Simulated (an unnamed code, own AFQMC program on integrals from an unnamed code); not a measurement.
**ZrSi (singlet): AFQMC on the coupled-cluster ladder at distance Zr1–Si2 = 1.857 Å, def2-SVP**

Aim: compute ZrSi (singlet) with auxiliary-field quantum Monte Carlo on the same integrals as coupled cluster, and set the energies side by side.

The runs use the unnamed code, Gaussian basis, and an in-house AFQMC program on its integrals; all values are calculated; def2-SVP, frozen cores.

Plan: PBE (unrestricted); r2SCAN (unrestricted); PBE0 (unrestricted); B3LYP (unrestricted); wB97M-V (unrestricted); B2PLYP (unrestricted); CCSD(T) on RHF; CCSDT(Q) on RHF; Phaseless AFQMC, CISD trial on RHF; Phaseless AFQMC, single-determinant trial on RHF; Free-projection AFQMC, CISD trial on RHF; Free-projection AFQMC, CISD trial on RHF; UHF; CCSD(T) on UHF; CCSDT(Q) on UHF; Phaseless AFQMC, CISD trial on UHF; Phaseless AFQMC, single-determinant trial on UHF; Free-projection AFQMC, CISD trial on UHF; Phaseless AFQMC, CISD trial on UHF.

20 further runs of the same task are left out: 20 that didn't finish. Runs told in other sessions of the task aren't counted.

## Step 1: What is computed

The geometry derives from a PBE0/def2-TZVP stationary point (not a proven minimum). One bond is set to the value named and the two fragments are kept rigid. No spin-orbit coupling is included. Elements past krypton take def2 core potentials.

2 atoms, charge 0, spin multiplicity 1.

Atoms are counted from 1 here; the program's logs count them from 0.

Bond lengths: Zr1–Si2 1.857 Å.

## Step 2: PBE (unrestricted)

in.yaml

```yaml
crystal:
  periodic: [false, false, false]
  atoms:
    - {symbol: Zr, position_ang: [0.000000, 0.000000, 0.000000]}
    - {symbol: Si, position_ang: [0.000000, 0.000000, 1.857000]}
basis:
  gaussian: {orbitals: def2-SVP}
magnetization: {spin_polarized: true, initial_magnetization: 0}
hamiltonian: {xc: {name: PBE}}
output: {orbitals: {seedname: orbitals}}
```

Started as:

```bash
$ dft run in.yaml --threads 1 --pin off --events-out ev --progress --plain --max-ram 1382MiB
```

What it wrote (excerpt; [...] marks lines left out):

```text
Functional definition: PBE
  name "PBE"
  cite "Perdew, Burke & Ernzerhof, Phys. Rev. Lett. 77, 3865 (1996) doi:10.1103/PhysRevLett.77.3865"
  parent pbe
[...]
474 factors; their error is unknown
[...]
mean field -9143.60803551 eV, -336.0213975447 hartree, gradient 3.5e-6 eV, S^2 1.004117; 22 other end points of the search recorded, 0 dependent functions left out
reference -9143.60806950 eV, -336.0213987938 hartree; 13, 13 occupied and 36, 36 virtual orbitals, 474 factors
Total energy: -9143.60806950 eV, -336.0213987938 hartree
```

Run time: 16 s. Hardware: 1 thread of Intel Xeon Platinum 8488C (Sapphire Rapids), shared host.

From the report: ⟨S²⟩ of the determinant 1.004 (pure singlet: 0.00). The determinant of PBE (⟨S²⟩ 1.00) is far from a pure spin state, so its energy mixes those of several spin states; that is harmless only where they are near-degenerate.

## Step 3: r2SCAN (unrestricted)

in.yaml: that of step 2 with these lines changed.

```diff
@@ -8,3 +8,2 @@
 magnetization: {spin_polarized: true, initial_magnetization: 0}
-hamiltonian: {xc: {name: PBE}}
-output: {orbitals: {seedname: orbitals}}
+hamiltonian: {xc: {name: r2SCAN}}
```

The command is unchanged.

What it wrote (excerpt; [...] marks lines left out):

```text
Functional definition: r2SCAN
  name "r2SCAN"
  cite "Furness, Kaplan, Ning, Perdew & Sun, J. Phys. Chem. Lett. 11, 8208 (2020) doi:10.1021/acs.jpclett.0c02405"
  cite "Furness, Kaplan, Ning, Perdew & Sun, J. Phys. Chem. Lett. 11, 9248 (2020) doi:10.1021/acs.jpclett.0c03077"
  parent r2scan
[...]
474 factors; their error is unknown
[...]
mean field -9146.90238809 eV, -336.1424627693 hartree, gradient 9.3e-6 eV, S^2 1.002831; 22 other end points of the search recorded, 0 dependent functions left out
reference -9146.90241540 eV, -336.1424637728 hartree; 13, 13 occupied and 36, 36 virtual orbitals, 474 factors
Total energy: -9146.90241540 eV, -336.1424637728 hartree
```

It took 35 s on 1 thread of Intel Xeon Platinum 8488C (Sapphire Rapids), shared host.

From the report: ⟨S²⟩ of the determinant 1.003 (pure singlet: 0.00). The determinant of r2SCAN (⟨S²⟩ 1.00) is far from a pure spin state, so its energy mixes those of several spin states; that is harmless only where they are near-degenerate.

## Step 4: PBE0 (unrestricted)

in.yaml: that of step 3 with these lines changed.

```diff
@@ -8,2 +8,3 @@
 magnetization: {spin_polarized: true, initial_magnetization: 0}
-hamiltonian: {xc: {name: r2SCAN}}
+hamiltonian: {xc: {name: PBE0}}
+output: {orbitals: {seedname: orbitals}}
```

Launched as before.

What it wrote (excerpt; [...] marks lines left out):

```text
Functional definition: PBE0
  name "PBE0"
  cite "Adamo & Barone, J. Chem. Phys. 110, 6158 (1999) doi:10.1063/1.478522"
  cite "Perdew, Burke & Ernzerhof, Phys. Rev. Lett. 77, 3865 (1996) doi:10.1103/PhysRevLett.77.3865"
  parent pbe
[...]
496 factors; integrals over basis functions are off by at most 1.1e-3 eV
[...]
mean field -9143.52503325 eV, -336.0183472682 hartree, gradient 2.2e-6 eV, S^2 1.003400; 9 other end points of the search recorded, 0 dependent functions left out
reference -9143.52505881 eV, -336.0183482074 hartree; 13, 13 occupied and 36, 36 virtual orbitals, 496 factors
Total energy: -9143.52505881 eV, -336.0183482074 hartree
```

Run time: 8 s. Hardware: 1 thread of Intel Xeon Platinum 8488C (Sapphire Rapids), shared host.

From the report: ⟨S²⟩ of the determinant 1.003 (pure singlet: 0.00). The determinant of PBE0 (⟨S²⟩ 1.00) is far from a pure spin state, so its energy mixes those of several spin states; that is harmless only where they are near-degenerate.

## Step 5: B3LYP (unrestricted)

in.yaml: that of step 4 with these lines changed.

```diff
@@ -8,3 +8,2 @@
 magnetization: {spin_polarized: true, initial_magnetization: 0}
-hamiltonian: {xc: {name: PBE0}}
-output: {orbitals: {seedname: orbitals}}
+hamiltonian: {xc: {name: B3LYP}}
```

Launched as before.

What it wrote (excerpt; [...] marks lines left out):

```text
Functional definition: B3LYP
  name "B3LYP"
  cite "Stephens, Devlin, Chabalowski & Frisch, J. Phys. Chem. 98, 11623 (1994) doi:10.1021/j100096a001"
  cite "Becke, Phys. Rev. A 38, 3098 (1988) doi:10.1103/PhysRevA.38.3098"
  cite "Lee, Yang & Parr, Phys. Rev. B 37, 785 (1988) doi:10.1103/PhysRevB.37.785"
  cite "Vosko, Wilk & Nusair, Can. J. Phys. 58, 1200 (1980) doi:10.1139/p80-159"
[...]
496 factors; integrals over basis functions are off by at most 1.1e-3 eV
[...]
mean field -9148.01408503 eV, -336.1833168783 hartree, gradient 7.4e-6 eV, S^2 1.004082; 12 other end points of the search recorded, 0 dependent functions left out
reference -9148.01425866 eV, -336.1833232591 hartree; 13, 13 occupied and 36, 36 virtual orbitals, 496 factors
Total energy: -9148.01425866 eV, -336.1833232591 hartree
```

Run time: 7.5 s. Hardware: 1 thread of Intel Xeon Platinum 8488C (Sapphire Rapids), shared host.

From the report: ⟨S²⟩ of the determinant 1.004 (pure singlet: 0.00). The determinant of B3LYP (⟨S²⟩ 1.00) is far from a pure spin state, so its energy mixes those of several spin states; that is harmless only where they are near-degenerate.

## Step 6: wB97M-V (unrestricted)

in.yaml: that of step 5 with these lines changed.

```diff
@@ -8,2 +8,3 @@
 magnetization: {spin_polarized: true, initial_magnetization: 0}
-hamiltonian: {xc: {name: B3LYP}}
+hamiltonian: {xc: {name: wB97M-V}}
+output: {orbitals: {seedname: orbitals}}
```

Launched as before.

What it wrote (excerpt; [...] marks lines left out):

```text
Functional definition: wB97M-V
  name "wB97M-V"
  cite "Mardirossian & Head-Gordon, J. Chem. Phys. 144, 214110 (2016) doi:10.1063/1.4952647"
  cite "Becke, J. Chem. Phys. 107, 8554 (1997) doi:10.1063/1.475007"
  cite "Vydrov & Van Voorhis, J. Chem. Phys. 133, 244103 (2010) doi:10.1063/1.3521275"
  # Of w^i u^j: cxij and so on, Table III.
[...]
  gx(w, u) = 1 - cx + cx01*u + cx10*w
[...]
496 factors; integrals over basis functions are off by at most 1.1e-3 eV
159 factors; integrals over basis functions are off by at most 4.2e-5 eV
[...]
mean field -9144.27933303 eV, -336.0460672737 hartree, gradient 5.2e-6 eV, S^2 0.996341; 12 other end points of the search recorded, 0 dependent functions left out
reference -9144.27936962 eV, -336.0460686184 hartree; 13, 13 occupied and 36, 36 virtual orbitals, 496 factors
Total energy: -9144.27936962 eV, -336.0460686184 hartree
```

It took 46 s on 1 thread of Intel Xeon Platinum 8488C (Sapphire Rapids), shared host; peak memory 0.3 GiB.

From the report: ⟨S²⟩ of the determinant 0.996 (pure singlet: 0.00). The determinant of wB97M-V (⟨S²⟩ 1.00) is far from a pure spin state, so its energy mixes those of several spin states; that is harmless only where they are near-degenerate.

## Step 7: B2PLYP (unrestricted)

in.yaml: that of step 6 with these lines changed.

```diff
@@ -8,3 +8,3 @@
 magnetization: {spin_polarized: true, initial_magnetization: 0}
-hamiltonian: {xc: {name: wB97M-V}}
-output: {orbitals: {seedname: orbitals}}
+hamiltonian: {xc: {name: B2PLYP}}
+correlation: {electrons: outside_noble_gas}
```

Launched as before.

What it wrote (excerpt; [...] marks lines left out):

```text
Functional definition: B2PLYP
  name "B2PLYP"
  cite "Grimme, J. Chem. Phys. 124, 034108 (2006) doi:10.1063/1.2148954"
  cite "Becke, Phys. Rev. A 38, 3098 (1988) doi:10.1103/PhysRevA.38.3098"
  cite "Lee, Yang & Parr, Phys. Rev. B 37, 785 (1988) doi:10.1103/PhysRevB.37.785"
[...]
496 factors; integrals over basis functions are off by at most 1.1e-3 eV
[...]
mean field -9137.57687877 eV, -335.7997566229 hartree, gradient 2.2e-6 eV, S^2 0.998177; 8 other end points of the search recorded, 0 dependent functions left out
9 core orbitals not correlated: weight in the atoms' cores, before any rotation towards them, 0.990 or more for the frozen orbitals, at most 0.006 for the correlated occupied ones
reference -9137.57698698 eV, -335.7997605994 hartree; 4, 4 occupied and 36, 36 virtual orbitals, 496 factors
second order -5.98947720 eV of doubles, -0.00000000 eV of singles
Total energy: -9139.19414582 eV, -335.8591900908 hartree
```

Run time: 6.5 s. Hardware: 1 thread of Intel Xeon Platinum 8488C (Sapphire Rapids), shared host.

From the report: ⟨S²⟩ of the determinant 0.998 (pure singlet: 0.00). The determinant of B2PLYP (⟨S²⟩ 1.00) is far from a pure spin state, so its energy mixes those of several spin states; that is harmless only where they are near-degenerate.

## Step 8: CCSD(T) on RHF

in.yaml

```yaml
crystal:
  periodic: [false, false, false]
  atoms:
    - {symbol: Zr, position_ang: [0.000000, 0.000000, 0.000000]}
    - {symbol: Si, position_ang: [0.000000, 0.000000, 1.857000]}
basis:
  gaussian: {orbitals: def2-SVP}
magnetization: {spin_polarized: false}
correlation: {method: ccsd_t, electrons: outside_noble_gas, hamiltonian_folder: ham}
```

The command is unchanged.

What it wrote (excerpt; [...] marks lines left out):

```text
Functional definition: HF
  name "HF"
  cite "Fock, Z. Phys. 61, 126 (1930) doi:10.1007/BF01340294"
  parent pbe
[...]
496 factors; integrals over basis functions are off by at most 1.1e-3 eV
[...]
mean field -9116.96219617 eV, -335.0421810102 hartree, gradient 1.8e-6 eV, S^2 0.000000; 15 other end points of the search recorded, 0 dependent functions left out; unrestricted orbitals would lower it
[...]
reference -9116.96219617 eV, -335.0421810102 hartree; 4, 4 occupied and 36, 36 virtual orbitals, 496 factors
second order -4.61160460 eV of doubles, -0.00000000 eV of singles
cycle   1  -4.89484583 eV  change   -8.7e-7 eV  update   1.6e-6
cycle   2  -4.89484567 eV  change    1.6e-7 eV  update   8.8e-7
perturbative correction -0.54440771 eV, -0.0200066142 hartree
Total energy: -9122.40144954 eV, -335.2420698849 hartree
```

Wall time 5.5 s (1 thread of Intel Xeon Platinum 8488C (Sapphire Rapids), shared host).

From the report: correlation -5.4393 eV; T1 0.262; largest double amplitude 0.20.

This run also writes the integrals to the folder ham.

## Step 9: CCSDT(Q) on RHF

in.yaml: that of step 8 with these lines changed.

```diff
@@ -8,2 +8,2 @@
 magnetization: {spin_polarized: false}
-correlation: {method: ccsd_t, electrons: outside_noble_gas, hamiltonian_folder: ham}
+correlation: {method: ccsdt_q, electrons: outside_noble_gas}
```

Launched as before.

What it wrote (excerpt; [...] marks lines left out):

```text
Functional definition: HF
  name "HF"
  cite "Fock, Z. Phys. 61, 126 (1930) doi:10.1007/BF01340294"
  parent pbe
[...]
795 factors; integrals over basis functions are off by at most 1.8e-7 eV
[...]
mean field -9116.96223623 eV, -335.0421824824 hartree, gradient 1.8e-6 eV, S^2 0.000000; 14 other end points of the search recorded, 0 dependent functions left out; unrestricted orbitals would lower it
[...]
reference -9116.96223623 eV, -335.0421824824 hartree; 4, 4 occupied and 36, 36 virtual orbitals, 795 factors
second order -4.61160814 eV of doubles, -0.00000000 eV of singles
cycle   1  -4.66226143 eV  change   -5.1e-2 eV  update   1.3e-1
[...]
cycle  45  -5.38489582 eV  change    2.3e-8 eV  update   2.9e-7
perturbative correction -0.05663647 eV, -0.0020813520 hartree
Total energy: -9122.40376852 eV, -335.2421551059 hartree
```

Wall time 10 s (1 thread of Intel Xeon Platinum 8488C (Sapphire Rapids), shared host).

From the report: correlation -5.4415 eV; T1 0.103; largest double amplitude 0.20.

## Step 10: Phaseless AFQMC, CISD trial on RHF

It reads the integrals that the CCSD(T) run on this determinant wrote.

Started as:

```bash
$ afqmc ham --method phaseless --trial cisd --walkers 60 --populations 1 --least-time 40 --time-step 0.005 --steps-per-block 50 --equilibration-blocks 40 --max-blocks 300 --target-error 0.00034 --factor-cut 1e-05 --seed 7652 --release-times 0.24,0.6,1.2,2,3,4.2 --release-step 0.04 --release-every 4 --taylor-order 6
```

What it wrote:

```text
orbitals 40  electrons 4 4  factors 332 of 496
reference energy -335.04218101 Eh
CCSD correlation -0.17988238 Eh in 59 cycles, weight of the determinant in the CISD state 0.3965
energy of the start -335.222063 Eh
 block  time / (1/Eh)  mean weight  energy / Eh
     1     0.250  1.0002  -335.219575
     2     0.500  0.9988  -335.220205
     3     0.750  0.9994  -335.222968
     4     1.000  1.0004  -335.222148
     5     1.250  0.9993  -335.226743
     6     1.500  0.9993  -335.232777
     7     1.750  1.0007  -335.227976
     8     2.000  0.9992  -335.223505
     9     2.250  0.9993  -335.224690
    10     2.500  0.9998  -335.225255
    17     4.250  0.9994  -335.226700
    25     6.250  1.0003  -335.231611
    33     8.250  1.0003  -335.256682
    41    10.250  1.0023  -335.279290
    49    12.250  1.0003  -335.233076
    57    14.250  0.9991  -335.244684
    65    16.250  1.0013  -335.256449
    73    18.250  0.9995  -335.259130
    81    20.250  1.0000  -335.262612
    89    22.250  0.9963  -335.234926
    97    24.250  1.0007  -335.279539
   105    26.250  0.9987  -335.215912
   113    28.250  0.9952  -335.217291
   121    30.250  0.9980  -335.235660
   129    32.250  0.9976  -335.230547
   137    34.250  1.0006  -335.199401
   145    36.250  0.9986  -335.241792
   153    38.250  0.9983  -335.204287
   161    40.250  1.0010  -335.234989
   169    42.250  0.9976  -335.221971
   177    44.250  1.0001  -335.237877
   185    46.250  1.0007  -335.227251
   193    48.250  1.0013  -335.232355
   201    50.250  0.9998  -335.217711
   209    52.250  0.9987  -335.208034
   217    54.250  1.0025  -335.287886
   225    56.250  1.0009  -335.230178
   233    58.250  1.0000  -335.229183
   241    60.250  1.0017  -335.218169
   249    62.250  1.0012  -335.215972
   257    64.250  0.9999  -335.242833
   265    66.250  1.0016  -335.220296
   273    68.250  1.0004  -335.251123
   281    70.250  0.9975  -335.256966
   289    72.250  1.0010  -335.253062
   297    74.250  1.0017  -335.250718
   305    76.250  1.0006  -335.259322
   313    78.250  0.9987  -335.265760
   321    80.250  1.0005  -335.219787
   329    82.250  1.0009  -335.244695
   337    84.250  0.9995  -335.260950
blocks merged  error / Eh  count
     1  0.001155  300
     2  0.001483  150
     4  0.001834  75
     8  0.002206  37
    16  0.002778  18
    32  0.003255  9
released: time / (1/Eh)  energy / Eh  error  mean overlap
  0.24  -335.235615  0.002551  1.0106
  0.60  -335.238896  0.002854  1.0038
  1.20  -335.242873  0.002243  0.9883
  2.00  -335.244669  0.004003  0.9999
  3.00  -335.242579  0.004157  1.0165
  4.20  -335.244773  0.007069  0.9884
energy -335.237497 +/- 0.002778 Eh
```

Energy -9122.2770 ± 0.0756 eV. The run doesn't count as converged. Caveats: constraint bias not in the error; error not settled; error above the target.

## Step 11: Phaseless AFQMC, single-determinant trial on RHF

It reads the integrals that the CCSD(T) run on this determinant wrote.

Started as:

```bash
$ afqmc ham --method phaseless --trial hf --walkers 120 --populations 1 --least-time 40 --time-step 0.005 --steps-per-block 20 --equilibration-blocks 160 --max-blocks 600 --target-error 0.00102 --factor-cut 1e-05 --seed 3053 --taylor-order 6
```

What it wrote:

```text
orbitals 40  electrons 4 4  factors 332 of 496
reference energy -335.04218101 Eh
CCSD correlation -0.17988238 Eh in 59 cycles, weight of the determinant in the CISD state 0.3965
energy of the start -335.042181 Eh
 block  time / (1/Eh)  mean weight  energy / Eh
     1     0.100  1.0018  -335.067487
     2     0.200  1.0015  -335.091943
     3     0.300  1.0004  -335.109945
     4     0.400  1.0023  -335.123371
     5     0.500  1.0012  -335.135797
     6     0.600  1.0005  -335.140814
     7     0.700  1.0006  -335.146790
     8     0.800  1.0007  -335.158012
     9     0.900  1.0001  -335.163299
    10     1.000  1.0005  -335.174486
    20     2.000  0.9995  -335.192335
    39     3.900  1.0001  -335.229638
    58     5.800  0.9999  -335.228028
    77     7.700  1.0004  -335.264221
    96     9.600  1.0011  -335.256257
   115    11.500  1.0003  -335.246670
   134    13.400  1.0006  -335.255263
   153    15.300  0.9981  -335.203877
   172    17.200  1.0003  -335.250158
   191    19.100  0.9993  -335.236499
   210    21.000  1.0018  -335.235761
   229    22.900  0.9999  -335.253624
   248    24.800  1.0000  -335.232852
   267    26.700  1.0010  -335.232641
   286    28.600  1.0007  -335.232599
   305    30.500  1.0025  -335.220415
   324    32.400  0.9982  -335.213320
   343    34.300  0.9998  -335.244052
   362    36.200  0.9992  -335.218453
   381    38.100  1.0005  -335.225280
   400    40.000  0.9988  -335.253140
   419    41.900  1.0003  -335.308319
   438    43.800  1.0010  -335.248951
   457    45.700  0.9992  -335.224472
   476    47.600  1.0006  -335.230219
   495    49.500  1.0010  -335.236469
   514    51.400  1.0004  -335.233290
   533    53.300  1.0016  -335.249524
   552    55.200  0.9949  -335.241952
   571    57.100  0.9992  -335.236350
   590    59.000  1.0002  -335.238910
   609    60.900  0.9997  -335.244783
   628    62.800  0.9998  -335.209877
   647    64.700  1.0012  -335.270839
   666    66.600  0.9979  -335.237875
   685    68.500  0.9986  -335.214519
   704    70.400  1.0016  -335.250117
   723    72.300  1.0006  -335.261565
   742    74.200  0.9999  -335.221758
blocks merged  error / Eh  count
     1  0.000804  600
     2  0.001036  300
     4  0.001358  150
     8  0.001732  75
    16  0.001997  37
    32  0.002333  18
    64  0.002564  9
energy -335.238496 +/- 0.002333 Eh
```

Energy -9122.3042 ± 0.0635 eV. Caveats: constraint bias not in the error; error above the target.

## Step 12: Free-projection AFQMC, CISD trial on RHF

It reads the integrals that the CCSD(T) run on this determinant wrote.

Started as:

```bash
$ afqmc ham --method free --trial cisd --walkers 60 --time-step 0.03 --max-blocks 80 --target-error 0.00034 --factor-cut 1e-05 --seed 7762 --times 0,0.3,0.6,1.2,1.8,2.4,3.6,4.8,6 --taylor-order 8
```

What it wrote:

```text
orbitals 40  electrons 4 4  factors 332 of 496
reference energy -335.04218101 Eh
CCSD correlation -0.17988238 Eh in 59 cycles, weight of the determinant in the CISD state 0.3965
repeat  energy at the last time / Eh  error
    10  -335.240766  0.018055
    20  -335.230492  0.010333
    30  -335.231489  0.007365
    40  -335.234068  0.006482
    50  -335.236677  0.005741
    60  -335.239148  0.005588
    70  -335.240561  0.005061
    80  -335.240619  0.004599
time / (1/Eh)  energy / Eh  error  mean overlap
  0.00  -335.222336  0.001348  2.5183
  0.30  -335.226428  0.001142  2.5049
  0.60  -335.230633  0.001250  2.4770
  1.20  -335.235151  0.001341  2.4338
  1.80  -335.234918  0.001387  2.4718
  2.40  -335.237548  0.001662  2.4603
  3.60  -335.238720  0.002255  2.4873
  4.80  -335.244454  0.003735  2.5071
  6.00  -335.240619  0.004599  2.5065
energy -335.240619 +/- 0.004599 Eh
```

Energy -9122.3620 ± 0.1252 eV. The run doesn't count as converged. Caveats: remainder of the start not in the error; error above the target.

## Step 13: Free-projection AFQMC, CISD trial on RHF (settings varied)

It reads the integrals that the CCSD(T) run on this determinant wrote.

Started as:

```bash
$ afqmc ham --method free --trial cisd --walkers 200 --time-step 0.08 --max-blocks 60 --target-error 0.00068 --factor-cut 1e-05 --seed 5278 --times 0.0,0.16,0.4,0.8,1.2 --taylor-order 4
```

What it wrote:

```text
orbitals 40  electrons 4 4  factors 332 of 496
reference energy -335.04218101 Eh
CCSD correlation -0.17988238 Eh in 59 cycles, weight of the determinant in the CISD state 0.3965
repeat  energy at the last time / Eh  error
    10  -335.231880  0.001492
    20  -335.231952  0.001477
    30  -335.232123  0.001285
    40  -335.232163  0.001016
    50  -335.231863  0.000850
    60  -335.231044  0.000781
time / (1/Eh)  energy / Eh  error  mean overlap
  0.00  -335.220923  0.000822  2.5196
  0.16  -335.223653  0.000926  2.5151
  0.40  -335.226364  0.000726  2.5160
  0.80  -335.229426  0.000735  2.5095
  1.20  -335.231044  0.000781  2.5188
energy -335.231044 +/- 0.000781 Eh
```

Energy -9122.1014 ± 0.0212 eV. Caveats: remainder of the start not in the error.

[end of part 1 of 2]
